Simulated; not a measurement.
# Nb4SiSb2 (I4/mcm): electronic structure

What is the electronic structure of Nb4SiSb2 (I4/mcm) at the cell found before?

Program: an electronic-structure code. Level of theory: DFT PBE, scalar-relativistic, plane waves, PAW. These are calculated values, not measurements.

## (1) The structure to begin with

The structure is tetragonal, space group I4/mcm (No. 140). The conventional cell has a = 10.450 Å, b = 10.450 Å, c = 4.944 Å, α = 90.00°, β = 90.00°, γ = 90.00°. Around Nb (site symmetry m) lie 2 Si at 2.63 Å and 4 Sb at 2.85 to 3.01 Å. Si (site symmetry 422) is surrounded by 2 Si at 2.47 Å and 8 Nb at 2.63 Å. Around Sb (site symmetry m2m) lie 8 Nb at 2.85 to 3.01 Å.

As a file:

```xyz
14
Lattice="-5.2249 5.2249 2.4720 5.2249 -5.2249 2.4720 5.2249 5.2249 -2.4720" Properties=species:S:1:pos:R:3 pbc="T T T"
Nb    3.0778    4.3354    2.4720
Nb    0.8895    8.3027    0.0000
Nb    2.1471   -0.8895    2.4720
Nb    3.0778    6.1144    0.0000
Nb    0.8895    2.1471    2.4720
Nb    4.3354    3.0778    0.0000
Nb    4.3354   -3.0778    2.4720
Nb    2.1471    0.8895    0.0000
Si    0.0000    0.0000    1.2360
Si    0.0000    0.0000    3.7080
Sb    3.7585    1.4664    2.4720
Sb    6.6913    1.4664    0.0000
Sb   -1.4664    3.7585    2.4720
Sb    1.4664    3.7585    0.0000
```

## (2) Bands and density of states at the final cell

input.yaml

```yaml
crystal:
  lattice:
    - [-5.2248945645, 5.2248945645, 2.4720185463]
    - [5.2248945645, -5.2248945645, 2.4720185463]
    - [5.2248945645, 5.2248945645, -2.4720185463]
  atoms:
    - { symbol: Nb, position: [0.9148780516, 0.7945290679, 0.7094071195] }
    - { symbol: Nb, position: [0.7945290679, 0.0851219484, 0.8796510163] }
    - { symbol: Nb, position: [0.4148780516, 0.7054709321, 0.1203489837] }
    - { symbol: Nb, position: [0.5851219484, 0.2945290679, 0.8796510163] }
    - { symbol: Nb, position: [0.7054709321, 0.5851219484, 0.2905928805] }
    - { symbol: Nb, position: [0.2945290679, 0.4148780516, 0.7094071195] }
    - { symbol: Nb, position: [0.2054709321, 0.9148780516, 0.1203489837] }
    - { symbol: Nb, position: [0.0851219484, 0.2054709321, 0.2905928805] }
    - { symbol: Si, position: [0.25, 0.25, 0.0] }
    - { symbol: Si, position: [0.75, 0.75, 0.0] }
    - { symbol: Sb, position: [0.6403269872, 0.8596730128, 0.5] }
    - { symbol: Sb, position: [0.1403269872, 0.6403269872, 0.7806539744] }
    - { symbol: Sb, position: [0.8596730128, 0.3596730128, 0.2193460256] }
    - { symbol: Sb, position: [0.3596730128, 0.1403269872, 0.5] }
basis:
  ecutwfc: 420
  ecutrho_ratio: 4
kpoints:
  mp_grid: { grid: [8, 8, 8] }
  band_path:
    path:
      - [[0.0, 0.0, 0.0], [0.0, 0.0, 0.5], [-0.5, 0.5, 0.5], [0.0, 0.0, 0.0], [0.30596138, 0.30596138, -0.30596138]]
      - [[-0.30596138, 0.69403862, 0.30596138], [-0.5, 0.5, 0.5]]
      - [[0.0, 0.0, 0.5], [0.25, 0.25, 0.25], [0.0, 0.5, 0.0], [0.0, 0.0, 0.0]]
    npoints: 10
hamiltonian:
  xc: pbe
scf:
  occupations: { method: gaussian, width: 0.05 }
  n_extra_bands: 51
output:
  forces: true
  stress: true
  eigenvalues: true
  populations: true
  dos: { projected: true, de: 0.02, nscf_kmesh: { grid: [12, 12, 12] } }
  bader: false
```

Command:

```sh
> dft run input.yaml --threads 4 --pin off --max-ram 10240MiB --backend cpu --events-out ev --progress --plain --runs-dir out
```

Before running it: what results should come out? Wanted: pressure; gap; states at the Fermi level.

**Answer**, as computed:

| quantity | value |
| --- | --- |
| pressure | 0.00 GPa |
| gap | none (metal) |
| states at the Fermi level | about 7.6 (mean within 0.5 eV; 9.7 at the level itself) per eV per cell |

In words: There is no gap at this level of theory; the largest share of the states at the Fermi level is Nb 4d (85 % of the projected weight). Against the measured lattice constant a of Nb4SiSb2, 10.3686 Å (300 K; powder; “Discovery of Superconductivity in Nb4SiSb2 with a V4SiSb2-Type Structure and Implications of Interstitial Doping on its Physical Properties”, 2022, arxiv:2208.04834), the calculated 10.450 Å is off by +0.8 %. 2 values of this kind are on record (10.3638 to 10.3686 Å); this one was drawn at random among those near their median, those with a stated uncertainty first. The calculation is for 0 K without zero-point motion. Against the measured lattice constant c of Nb4SiSb2, 4.9193 Å (300 K; powder; “Discovery of Superconductivity in Nb4SiSb2 with a V4SiSb2-Type Structure and Implications of Interstitial Doping on its Physical Properties”, 2022, arxiv:2208.04834), the calculated 4.944 Å is off by +0.5 %. 2 values of this kind are on record (4.9151 to 4.9193 Å); this one was drawn at random among those near their median, those with a stated uncertainty first. Spin–orbit coupling is left out, though the cell holds Sb; it can open a gap where p bands cross.

**Sources of the measured values.**

Single-crystal X-ray diffraction at 160 K gives a = 10.3638 ± 0.0002 Å and c = 4.9151 ± 0.0002 Å [1]. Silicon atoms form chains along c with a Si–Si distance of 2.4576 ± 0.0001 Å [1]. This is half of c by symmetry, so it is no independent test of a calculated structure. Each Si has eight Nb neighbours at 2.6252 ± 0.0006 Å, and the shortest Nb–Sb contact is 2.8238 ± 0.0007 Å [1]. Nb atoms in adjacent columns approach to 3.0449 ± 0.0013 Å, though slightly shorter Nb–Nb distances also occur in the structure [1].

Powder X-ray diffraction with Rietveld refinement, on a polycrystalline sample at room temperature, gives a = 10.3686 ± 0.0004 Å and c = 4.9193 ± 0.0002 Å [1]. Both exceed the 160 K values, by 0.0048 and 0.0042 Å, as thermal expansion would lead one to expect, although sample form and technique differ too.

Four-point resistivity on a sintered polycrystalline pellet shows a superconducting transition in zero field, with its midpoint at about 1.65 K [1].

Specific heat places the transition at about 1.6 K, from an entropy-conserving construction, and its jump is taken as confirming bulk superconductivity [1]. An α-model fit yields an electronic coefficient of 9.00 mJ mol⁻¹ K⁻² per formula unit [1]. This coefficient includes the electron–phonon enhancement, so it should lie above the value derived from a bare band density of states.

Magnetisation at 1 T is positive and independent of temperature from 10 to 300 K, which is interpreted as Pauli paramagnetism [1].

Sources

[1] "Discovery of superconductivity in Nb4SiSb2 with a V4SiSb2-type structure and implications of interstitial doping on its physical properties" (2022, doi:10.1039/d2tc01510b)

From “Discovery of Superconductivity in Nb4SiSb2 with a V4SiSb2-Type Structure and Implications of Interstitial Doping on its Physical Properties”, 2022, arxiv:2208.04834, for a powder of Nb4SiSb2 at 300 K: lattice constant a 10.3686 ± 0.0004 Å; lattice constant c 4.9193 ± 0.0002 Å.

A run of the PBE single point behind this (14 atoms in its input) needed 5.4 min on 4 threads of Arm Neoverse N1, with a peak memory of 3.6 GiB. The host was shared, so the time is rough. The program was a development build.
